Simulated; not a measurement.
# CoSn2: straining the crystal, a stretch of c alone

Aim: apply a stretch of c alone to CoSn2 from -2 to +2 %, where the rest of the cell is held and the atoms relax, and follow energy, stress and any gap.

Computed with an electronic-structure code (DFT PBE, scalar-relativistic, plane waves, PAW, unless a step's input says otherwise).

5 further runs of the same task are left out: 3 that didn't finish, 2 set aside as unsound or not needed.

### Step 1. The starting structure

The structure is tetragonal, space group I4/mcm (No. 140). Conventional cell: a = 6.381 Å, b = 6.381 Å, c = 5.482 Å, α = 90.00°, β = 90.00°, γ = 90.00°. Around Co (site symmetry 422) lie 2 Co at 2.74 Å and 8 Sn at 2.75 Å. Sn (site symmetry m2m) has 4 Co at 2.75 Å and 3 Sn at 3.00 to 3.13 Å as nearest neighbours.

Coordinates:

```xyz
12
Lattice="6.3805 0.0000 0.0000 0.0000 6.3805 0.0000 0.0000 0.0000 5.4822" Properties=species:S:1:pos:R:3 pbc="T T T"
Co    0.0000    0.0000    1.3705
Co    0.0000    0.0000    4.1116
Co    3.1903    3.1903    4.1116
Co    3.1903    3.1903    1.3705
Sn    1.0602    4.2505    0.0000
Sn    2.1301    1.0602    0.0000
Sn    2.1301    5.3203    2.7411
Sn    1.0602    2.1301    2.7411
Sn    4.2505    1.0602    2.7411
Sn    5.3203    4.2505    2.7411
Sn    5.3203    2.1301    0.0000
Sn    4.2505    5.3203    0.0000
```

The unstrained cell was computed beforehand with the same settings: E(σ→0) = -68698.7963 eV for 12 atoms, gap none (metal).

### Step 2. The cell strained by -2.0 %

File input.yaml:

```yaml
crystal:
  lattice:
    - [6.3805388612, 0.0, 0.0]
    - [0.0, 6.3805388612, 0.0]
    - [0.0, 0.0, 5.3725180659]
  atoms:
    - { symbol: Co, position: [0.0, 0.0, 0.25] }
    - { symbol: Co, position: [0.0, 0.0, 0.75] }
    - { symbol: Co, position: [0.5, 0.5, 0.75] }
    - { symbol: Co, position: [0.5, 0.5, 0.25] }
    - { symbol: Sn, position: [0.1661601448, 0.6661601448, 0.0] }
    - { symbol: Sn, position: [0.3338398552, 0.1661601448, 0.0] }
    - { symbol: Sn, position: [0.3338398552, 0.8338398552, 0.5] }
    - { symbol: Sn, position: [0.1661601448, 0.3338398552, 0.5] }
    - { symbol: Sn, position: [0.6661601448, 0.1661601448, 0.5] }
    - { symbol: Sn, position: [0.8338398552, 0.6661601448, 0.5] }
    - { symbol: Sn, position: [0.8338398552, 0.3338398552, 0.0] }
    - { symbol: Sn, position: [0.6661601448, 0.8338398552, 0.0] }
basis:
  ecutwfc: 420
kpoints:
  mp_grid: { grid: [6, 6, 8] }
hamiltonian:
  xc: pbe
scf:
  occupations: { method: gaussian, width: 0.1 }
output:
  forces: true
  stress: true
  eigenvalues: true
  write_density: true
  write_potential: true
  elf: true
  volumetric_format: npy
relax:
  adjacent_minimum: "off"
  f_tol: 0.008
  max_steps: 40
```

The run is started by

```bash
> dft run input.yaml --threads 1 --pin off --max-ram 2560MiB --backend cpu --events-out ev --progress --plain --runs-dir out
```

Standard output:

```text
Warning: output.stress: scf.convergence.dr2_threshold = 6.4e-8 eV (the default of a walk held to its f_tol) is looser than the 1.2e-9 eV advised for a printed stress (1e-10 eV for each atom of the cell: 12). What an SCF threshold leaves in a stress goes as its square root, and in the free energy as the threshold itself, and one threshold admits the most on a small cell: of the crystals measured, under no hybrid functional and no lock of the moments, on runs that ended without the residual-converged pass, on stresses that held no estimate of that error, the worst erred by over 100 MPa in a component at 1e-7 eV an atom and by under 5 at 1e-10. Every solve of this run answers to scf.convergence.dr2_threshold, and the tensor of one is reported: a single SCF on the reported geometry and on this run's grids (its basis.xc_grid and basis.ecutrho_ratio typed), with scf.convergence.dr2_threshold at 1.2e-9 eV or tighter, prints it and tightens no other solve. Else set scf.convergence.dr2_threshold to 1.2e-9 eV or tighter. The threshold is an SCF's pass mark: one that does not reach it within its budget of iterations ends unconverged, or closes short of it on a stop that the run arms, and scf.convergence.dr2_threshold's page says what that costs each kind of run
Warning: RAYON_NUM_THREADS=1 ignored (pool sized by the plan → 1); use --threads N
Engine: dft, aarch64-unknown-linux-gnu
Pseudopotentials: kind: paw
Pseudopotential: Co, paw, valence charge 17, recommended cutoff 420 eV (normal), Co.paw
Pseudopotential: Sn, paw, valence charge 14, recommended cutoff 420 eV (normal), Sn.paw
Functional definition: PBE
  parameter kappa = 0.804
  parameter beta = 0.06672455060314922
  exchange = pbe_x(kappa = kappa, mu = beta*pi^2/3)
  correlation = pbe_c(beta = beta)
Crystal: 12 atoms, lattice volume = 218.722 Å³
Basis set: ecut = 420 eV, 4237 PW (Γ), exchange–correlation on 90×90×72 points (8 copies of the dense FFT grid, shifted against one another)
Bands: 108, of which v1, the nominal top of the filled ones, is band 90 counted from 1 (89 counted from 0)
Symmetry: 32 space group operations
Space group: I4/mcm (ITA 140), of the structure as read, at distance tolerance 6.0e-5 Å
k-points: 50 of 288
Non-local potential: Co, projectors of the file, l = 0: 3, l = 1: 2, l = 2: 3, l = 3: 1
Non-local potential: Sn, projectors of the file, l = 0: 2, l = 1: 2, l = 2: 2, l = 3: 2
PAW form: soft (Blöchl's): semilocal exchange-correlation on the pseudo side does not see the compensation charge
PAW one-centre angular grid: Co, 590 points (default); XC on 64 Gauss nodes
PAW one-centre angular grid: Sn, 590 points (default); XC on 64 Gauss nodes
Initial density: superposition of atomic densities (neutral atoms: chi_scale 0, normalization atom), corrected by the library's trained network
Initial wavefunctions: pseudopotential atomic-orbital guess
Functional: x = pbe(κ = 0.804, μ = 0.2195149727645171), c = pbe(β = 0.06672455060314922)
SCF iter   1: F=—  HF=-68698.767630 eV  |F-HF|=—  |Δ(HF+E_count)|=         —  Δρ=1.11e-2  dr2=2.59e-1  ethr=1.77e-3  ⟨swp⟩=5.4  Hψ=20434  notcnv=0  defer=80
preconditioner: auto → Kerker (q_TF=auto, 2.641 Å⁻¹)  [metal: Δε(μ)=0.032 eV  Ē_g=16.195 eV  σ=0.100 eV  W_gap=0.18  n_scr=72 (ndim 8)  ℏωp=30.5 eV  f_vac=0.000  D(μ)=5.68/eV (n_scr^D=30)]
SCF iter   2: F=—  HF=-68698.755722 eV  |F-HF|=—  |Δ(HF+E_count)|=   1.19e-2  Δρ=4.38e-3  dr2=5.50e-2  ethr=1.44e-4  ⟨swp⟩=1.1  Hψ=6256  notcnv=0  defer=123
SCF iter   3: F=—  HF=-68698.752268 eV  |F-HF|=—  |Δ(HF+E_count)|=   3.45e-3  Δρ=8.93e-4  dr2=3.78e-3  ethr=3.06e-5  ⟨swp⟩=1.7  Hψ=5069  notcnv=0  defer=123
SCF iter   4: F=—  HF=-68698.752123 eV  |F-HF|=—  |Δ(HF+E_count)|=   1.45e-4  Δρ=3.08e-4  dr2=1.71e-4  ethr=2.10e-6  ⟨swp⟩=2.0  Hψ=5875  notcnv=0  defer=123
SCF iter   5: F=—  HF=-68698.751878 eV  |F-HF|=—  |Δ(HF+E_count)|=   2.45e-4  Δρ=8.80e-5  dr2=2.12e-5  ethr=9.52e-8  ⟨swp⟩=2.2  Hψ=9249  notcnv=0  defer=123
SCF iter   6: F=—  HF=-68698.751876 eV  |F-HF|=—  |Δ(HF+E_count)|=   1.64e-6  Δρ=2.87e-5  dr2=3.02e-6  ethr=1.18e-8  ⟨swp⟩=2.4  Hψ=8208  notcnv=0  defer=123
SCF iter   7: F=-68698.751875 eV  HF=-68698.751875 eV  |F-HF|=1.72e-7  |Δ(HF+E_count)|=   6.06e-7  Δρ=1.33e-5  dr2=3.26e-7  ethr=8.89e-10  ⟨swp⟩=15.2  Hψ=42631  notcnv=0
SCF 1 converged in 7 iterations: F = -68698.751875 eV  dr2 = 3.26e-7
relax step   1: F+E_penalty+E_count = -68698.75187515 eV  Δ(F+E_penalty+E_count) = +0.000e0 eV  max|allowed force component| = 4.207e-2 eV/Å  Δτ_max = 0.0000 Å  (7 SCF iters, dr2 threshold 1.60e-6 eV, accepted)
Initial density: handed on by an earlier stage of this run
Initial wavefunctions: those handed on with the density
iter 1 solved again at ethr=3.65e-6 eV; its pass at ethr=3.10e-3 eV (dr2=6.58e-3 eV) is discarded
SCF iter   1: F=—  HF=-68698.739279 eV  |F-HF|=—  |Δ(HF+E_count)|=         —  Δρ=2.29e-3  dr2=7.81e-3  ethr=3.65e-6  ⟨swp⟩=2.0  Hψ=16102  notcnv=0  defer=499
preconditioner: auto → Kerker (q_TF=auto, 2.641 Å⁻¹)  [metal: Δε(μ)=0.045 eV  Ē_g=16.199 eV  σ=0.100 eV  W_gap=0.25  n_scr=72 (ndim 8)  ℏωp=30.5 eV  f_vac=0.000  D(μ)=5.70/eV (n_scr^D=30)]
SCF iter   2: F=—  HF=-68698.738557 eV  |F-HF|=—  |Δ(HF+E_count)|=   7.22e-4  Δρ=1.09e-3  dr2=2.03e-3  ethr=3.65e-6  ⟨swp⟩=1.1  Hψ=4894  notcnv=0  defer=499
SCF iter   3: F=—  HF=-68698.738360 eV  |F-HF|=—  |Δ(HF+E_count)|=   1.98e-4  Δρ=2.16e-4  dr2=1.48e-4  ethr=1.13e-6  ⟨swp⟩=1.2  Hψ=4939  notcnv=0  defer=499
SCF iter   4: F=—  HF=-68698.738354 eV  |F-HF|=—  |Δ(HF+E_count)|=   6.00e-6  Δρ=6.62e-5  dr2=6.81e-6  ethr=8.22e-8  ⟨swp⟩=2.0  Hψ=5634  notcnv=0  defer=499
SCF iter   5: F=—  HF=-68698.738128 eV  |F-HF|=—  |Δ(HF+E_count)|=   2.26e-4  Δρ=2.08e-5  dr2=8.14e-7  ethr=3.78e-9  ⟨swp⟩=2.1  Hψ=9327  notcnv=0  defer=499
SCF iter   6: F=-68698.738128 eV  HF=-68698.738128 eV  |F-HF|=4.25e-8  |Δ(HF+E_count)|=   7.91e-8  Δρ=4.85e-6  dr2=8.15e-8  ethr=6.15e-11  ⟨swp⟩=14.3  Hψ=37924  notcnv=0
SCF 2 converged in 6 iterations: F = -68698.738128 eV  dr2 = 8.15e-8
relax step   2: F+E_penalty+E_count = -68698.73812757 eV  Δ(F+E_penalty+E_count) = +1.375e-2 eV  max|allowed force component| = 1.443e-1 eV/Å  Δτ_max = 0.0247 Å  (6 SCF iters, dr2 threshold 1.11e-7 eV, rejected (line search))
SCF iter   1: F=—  HF=-68698.754083 eV  |F-HF|=—  |Δ(HF+E_count)|=         —  Δρ=1.77e-3  dr2=4.77e-3  ethr=2.51e-5  ⟨swp⟩=3.5  Hψ=12162  notcnv=0  defer=504
preconditioner: auto → Kerker (q_TF=auto, 2.641 Å⁻¹)  [metal: Δε(μ)=0.043 eV  Ē_g=16.202 eV  σ=0.100 eV  W_gap=0.24  n_scr=72 (ndim 8)  ℏωp=30.5 eV  f_vac=0.000  D(μ)=5.68/eV (n_scr^D=30)]
SCF iter   2: F=—  HF=-68698.753589 eV  |F-HF|=—  |Δ(HF+E_count)|=   4.94e-4  Δρ=7.95e-4  dr2=1.04e-3  ethr=2.65e-6  ⟨swp⟩=1.0  Hψ=6250  notcnv=0  defer=503
SCF iter   3: F=—  HF=-68698.753489 eV  |F-HF|=—  |Δ(HF+E_count)|=   1.00e-4  Δρ=2.06e-4  dr2=1.18e-4  ethr=5.79e-7  ⟨swp⟩=1.3  Hψ=5411  notcnv=0  defer=503
SCF iter   4: F=—  HF=-68698.753485 eV  |F-HF|=—  |Δ(HF+E_count)|=   4.14e-6  Δρ=4.61e-5  dr2=3.78e-6  ethr=6.57e-8  ⟨swp⟩=2.0  Hψ=5766  notcnv=0  defer=503
SCF iter   5: F=—  HF=-68698.753281 eV  |F-HF|=—  |Δ(HF+E_count)|=   2.04e-4  Δρ=1.18e-5  dr2=3.39e-7  ethr=2.10e-9  ⟨swp⟩=2.4  Hψ=9048  notcnv=0  defer=503
SCF iter   6: F=-68698.753281 eV  HF=-68698.753281 eV  |F-HF|=2.82e-8  |Δ(HF+E_count)|=   1.06e-7  Δρ=3.87e-6  dr2=5.33e-8  ethr=5.56e-11  ⟨swp⟩=14.6  Hψ=37490  notcnv=0
SCF 3 converged in 6 iterations: F = -68698.753281 eV  dr2 = 5.33e-8
relax step   3: F+E_penalty+E_count = -68698.75328062 eV  Δ(F+E_penalty+E_count) = -1.405e-3 eV  max|allowed force component| = 3.632e-4 eV/Å  Δτ_max = 0.0059 Å  (6 SCF iters, accepted)
SCF converged after 6 iterations
Free energy (F): -68698.753281 eV
Harris-Foulkes:  -68698.753281 eV  (|F-HF|=2.82e-8)
Internal energy: -68698.724846 eV  (E = F + TS)
E sigma→0 (E₀):  -68698.739063 eV
Entropy (-TS):   -0.028435 eV (-2.370 meV/atom)
Fermi energy:    15.071235 eV
--- Per-component energies (eV) ---
  E_band       = -1379.968631
  E_kinetic    = 3326.933056
  E_local      = -19798.083127  (includes V_loc(G=0)·N_el)
  E_nonlocal   = 1585.391423
  E_hartree    = 9974.015361
  E_xc         = -3697.483238
  E_vxc        = -1592.442342  (∫ρ·V_xc dr)
  E_paw        = -39182.782599  (= ΣΔE_a)
  E_vpaw       = -4849.791356  (= ΣTr[D̂ρ^β])
  E_aug_tail   = 0.000265  (compensation charges beyond the density's cutoff)
  E_ewald      = -20906.715987
  E_smearing   = -0.028435  (= −TS)
  E_closure    = 0.000000  (closes the sum)
  Σ components = -68698.753281   (vs F -68698.753281, Δ=0.00e0)
--- Forces (eV/Å), atoms counted from 1 ---
  atom   1  Co     0.00000000    -0.00000000    -0.00000000
  atom   2  Co     0.00000000    -0.00000000     0.00000000
  atom   3  Co     0.00000000    -0.00000000    -0.00000000
  atom   4  Co     0.00000000    -0.00000000     0.00000000
  atom   5  Sn     0.00036323     0.00036323     0.00000000
  atom   6  Sn    -0.00036323     0.00036323    -0.00000000
  atom   7  Sn    -0.00036323    -0.00036323    -0.00000000
  atom   8  Sn     0.00036323    -0.00036323     0.00000000
  atom   9  Sn     0.00036323     0.00036323     0.00000000
  atom  10  Sn    -0.00036323     0.00036323    -0.00000000
  atom  11  Sn    -0.00036323    -0.00036323    -0.00000000
  atom  12  Sn     0.00036323    -0.00036323     0.00000000
  max |Σ_I F_I| component: 1.04e-17 eV/Å
--- Stress (GPa, compression-positive) ---
        1.113532       0.000000      -0.000000
        0.000000       1.113532      -0.000000
       -0.000000      -0.000000       4.186240
  P = ⅓ Tr σ = 2.1378 GPa (21.378 kbar)
--- Band table (eV; the first three rows and the last of 50) ---
  k-point 0: bands = ["-79.3582", "-79.3582", "-79.3513", "-79.3513", "-42.7021", "-42.7020", "-42.6903", "-42.6903", "-42.6902", "-42.6902", "-42.6828", "-42.6828", "-42.6827", "-42.6827", "-42.6234", "-42.6234", "-6.5909", "-6.5836", "-6.5661", "-6.5416", "-6.5243", "-6.5204", "-6.4969", "-6.4935", "-6.4933", "-6.4933", "-6.4815", "-6.4815", "-6.4622", "-6.4585", "-6.4585", "-6.4438", "-6.4438", "-6.4203", "-6.4133", "-6.4133", "-6.4008", "-6.3923", "-6.3754", "-6.3455", "-6.3455", "-6.3421", "-6.3400", "-6.3342", "-6.3342", "-6.3213", "-6.3094", "-6.2998", "-6.2998", "-6.2943", "-6.2922", "-6.2922", "-6.2908", "-6.2713", "-6.2713", "-6.2704", "2.9521", "6.3937", "6.3937", "6.6620", "7.9599", "8.6480", "8.7158", "9.1929", "9.9026", "9.9026", "11.4742", "11.4742", "11.9417", "12.1098", "12.2488", "12.2488", "12.6018", "12.6018", "12.6876", "12.9103", "12.9806", "13.1479", "13.1913", "13.4672", "13.6682", "13.9806", "14.0003", "14.0500", "14.1946", "14.4781", "14.4781", "14.5664", "14.5664", "15.3569", "15.4047", "15.4340", "15.5367", "15.5367", "15.6807", "16.6916", "17.6264", "17.7154", "17.7154", "17.8804", "18.0010", "18.0010", "19.7734", "19.7734", "20.2176", "20.4660", "20.5467", "20.9143"]
  k-point 1: bands = ["-79.3580", "-79.3579", "-79.3516", "-79.3516", "-42.6991", "-42.6990", "-42.6900", "-42.6900", "-42.6899", "-42.6899", "-42.6830", "-42.6830", "-42.6830", "-42.6830", "-42.6264", "-42.6264", "-6.6003", "-6.5717", "-6.5628", "-6.5448", "-6.5326", "-6.5258", "-6.5122", "-6.5118", "-6.5118", "-6.4850", "-6.4773", "-6.4773", "-6.4582", "-6.4580", "-6.4580", "-6.4352", "-6.4352", "-6.4112", "-6.4036", "-6.4036", "-6.3998", "-6.3917", "-6.3634", "-6.3619", "-6.3619", "-6.3439", "-6.3362", "-6.3292", "-6.3216", "-6.3216", "-6.3111", "-6.3010", "-6.3010", "-6.3000", "-6.2909", "-6.2909", "-6.2844", "-6.2718", "-6.2715", "-6.2715", "3.0390", "6.4715", "6.4715", "6.7477", "7.1505", "8.7448", "8.7490", "9.6307", "9.6307", "10.1294", "11.2365", "11.3977", "11.3977", "12.1974", "12.2371", "12.2371", "12.5611", "12.5937", "12.9021", "12.9021", "13.1739", "13.2359", "13.3286", "13.4770", "13.7117", "13.9659", "13.9760", "14.1378", "14.2048", "14.4396", "14.4396", "14.5486", "14.5486", "15.3732", "15.3812", "15.4122", "15.8372", "15.8372", "15.9496", "16.3276", "16.7222", "16.7222", "18.0317", "18.2983", "19.1416", "19.1416", "19.8541", "19.8541", "20.2568", "20.5925", "20.9354", "20.9354"]
  k-point 2: bands = ["-79.3572", "-79.3572", "-79.3523", "-79.3523", "-42.6906", "-42.6905", "-42.6892", "-42.6892", "-42.6891", "-42.6891", "-42.6838", "-42.6838", "-42.6838", "-42.6838", "-42.6350", "-42.6350", "-6.6020", "-6.5877", "-6.5723", "-6.5538", "-6.5292", "-6.5266", "-6.5266", "-6.5244", "-6.4987", "-6.4987", "-6.4891", "-6.4888", "-6.4476", "-6.4393", "-6.4393", "-6.4338", "-6.4338", "-6.4247", "-6.4140", "-6.3787", "-6.3787", "-6.3780", "-6.3780", "-6.3550", "-6.3508", "-6.3452", "-6.3436", "-6.3316", "-6.3264", "-6.3108", "-6.3108", "-6.3030", "-6.3030", "-6.3006", "-6.2896", "-6.2896", "-6.2757", "-6.2731", "-6.2731", "-6.2720", "3.3001", "6.0770", "6.7040", "6.7040", "7.0017", "8.7668", "8.9884", "8.9884", "9.0318", "10.4684", "11.4445", "11.4445", "11.5356", "11.7495", "11.9100", "12.1897", "12.1897", "12.4514", "13.2468", "13.3458", "13.3458", "13.3634", "13.4996", "13.8330", "13.8993", "13.9129", "13.9256", "14.1382", "14.2202", "14.3293", "14.3293", "14.5275", "14.5275", "15.2338", "15.4021", "15.4081", "15.6896", "15.8032", "15.8032", "16.7101", "16.7101", "16.7767", "18.9770", "19.3793", "20.0872", "20.0872", "20.3647", "20.3743", "20.4156", "20.4156", "20.7421", "20.9501"]
  k-point 49: bands = ["-79.3548", "-79.3548", "-79.3548", "-79.3548", "-42.6865", "-42.6865", "-42.6865", "-42.6865", "-42.6864", "-42.6864", "-42.6864", "-42.6864", "-42.6628", "-42.6628", "-42.6628", "-42.6628", "-6.5911", "-6.5911", "-6.5911", "-6.5911", "-6.5216", "-6.5216", "-6.5216", "-6.5216", "-6.4972", "-6.4972", "-6.4972", "-6.4972", "-6.4710", "-6.4710", "-6.4710", "-6.4710", "-6.4023", "-6.4023", "-6.4023", "-6.4023", "-6.3734", "-6.3734", "-6.3734", "-6.3734", "-6.3196", "-6.3196", "-6.3196", "-6.3196", "-6.3134", "-6.3134", "-6.3134", "-6.3134", "-6.2938", "-6.2938", "-6.2938", "-6.2938", "-6.2631", "-6.2631", "-6.2631", "-6.2631", "5.9399", "5.9399", "5.9399", "5.9399", "6.6296", "6.6296", "6.6296", "6.6296", "12.5014", "12.5014", "12.5014", "12.5014", "12.7201", "12.7201", "12.7201", "12.7201", "13.1044", "13.1044", "13.1044", "13.1044", "13.2107", "13.2107", "13.2107", "13.2107", "13.7242", "13.7242", "13.7242", "13.7242", "14.3545", "14.3545", "14.3545", "14.3545", "15.9632", "15.9632", "15.9632", "15.9632", "16.1308", "16.1308", "16.1308", "16.1308", "17.4809", "17.4809", "17.4809", "17.4809", "18.1263", "18.1263", "18.1263", "18.1263", "18.9654", "18.9654", "18.9654", "18.9654"]
--- Relaxed structure (3 steps of the walk, 2 accepted, 0 SCFs on fresh bases) ---
  F+E_penalty+E_count = -68698.75328062 eV   max|allowed force component| = 3.632e-4 eV/Å
  atoms:
    - { symbol: Co, position: [1.1328219513229795e-20, -2.265643902645961e-20, 0.25] }
    - { symbol: Co, position: [1.1328219513229809e-20, -2.2656439026459618e-20, 0.75] }
    - { symbol: Co, position: [0.49999999999999994, 0.49999999999999994, 0.75] }
    - { symbol: Co, position: [0.49999999999999994, 0.49999999999999994, 0.25] }
    - { symbol: Sn, position: [0.16550367250479336, 0.6655036725047933, -3.734146634400005e-36] }
    - { symbol: Sn, position: [0.3344963274952065, 0.16550367250479336, -3.174024639240004e-36] }
    - { symbol: Sn, position: [0.3344963274952065, 0.8344963274952066, 0.5] }
    - { symbol: Sn, position: [0.16550367250479336, 0.3344963274952065, 0.5] }
    - { symbol: Sn, position: [0.6655036725047933, 0.16550367250479336, 0.5] }
    - { symbol: Sn, position: [0.8344963274952066, 0.6655036725047933, 0.5] }
    - { symbol: Sn, position: [0.8344963274952066, 0.3344963274952065, -4.294268629560006e-36] }
    - { symbol: Sn, position: [0.6655036725047933, 0.8344963274952066, -8.215122595680011e-36] }
```

Run time: 3.5 min. Hardware: 1 thread of Arm Neoverse V2, shared host; peak memory 1 GiB.

Step by step:

```csv
step,E - E(step 1) (eV/cell),largest force component (eV/Å)
1,0.0000,0.0421
2,0.0137,0.1443
3,-0.0014,0.0004
```

Step 1 is the start. Step 2 was tried and not accepted.

Density in a lattice plane of the grid's cell (edges 6.38 and 6.38 Å, at 0.500 of the third edge), which holds Sn.

Ten even steps from '0' (0.11 e/Å³) to '9' (14.17 e/Å³):
```
000000001000000000000000
000000134310000000000000
000000279730000000000000
000000268620000000000000
000000022210000000022210
000000000000000000268620
000000000000000000279730
000000000000000000134310
000000000000000000001000
000000000000000000000000
000010000000000000000000
001343100000000000000000
003797200000000000000000
002686200000000000000000
001222000000001222000000
000000000000002686200000
000000000000003797200000
000000000000001343100000
000000000000000010000000
000000000000000000000000
```
Columns run along the first of these edges and rows up along the second, over one cell in 24 and 20 even steps from the bottom left corner. Atoms in the plane (fractional): Sn at (0.33, 0.83), Sn at (0.17, 0.33), Sn at (0.67, 0.17), Sn at (0.83, 0.67).

ELF in the same plane.

Ten even steps from '0' (0.00) to '9' (0.61):
```
445665443456887544455544
555654310135565323345655
555644100014553223345566
655544200024543233444455
544344421244544344421244
543233444455655544200024
553223345566555644100014
565323345655555654310135
887544455544445665443456
986554556544444565545568
865434456654444555444578
553101345655555654332356
541000144655566554332235
542000244555655444433234
544212444344544212444344
655444433234542000244555
566554332235541000144655
555654332356553101345655
444555444578865434456654
444565545568986554556544
```
Columns run along the first of these edges and rows up along the second, over one cell in 24 and 20 even steps from the bottom left corner. Atoms in the plane (fractional): Sn at (0.33, 0.83), Sn at (0.17, 0.33), Sn at (0.67, 0.17), Sn at (0.83, 0.67).

Both are smooth fields of the valence electrons: close to the nuclei they are not physical.

The highest ELF values outside the cores: 0.62 on the Sn–Sn line, 1.5 Å from Sn.

The cell is held at each strain. Atoms start from the nearest strain of the same sign that is done.

(Part 1 of 2 ends here.)
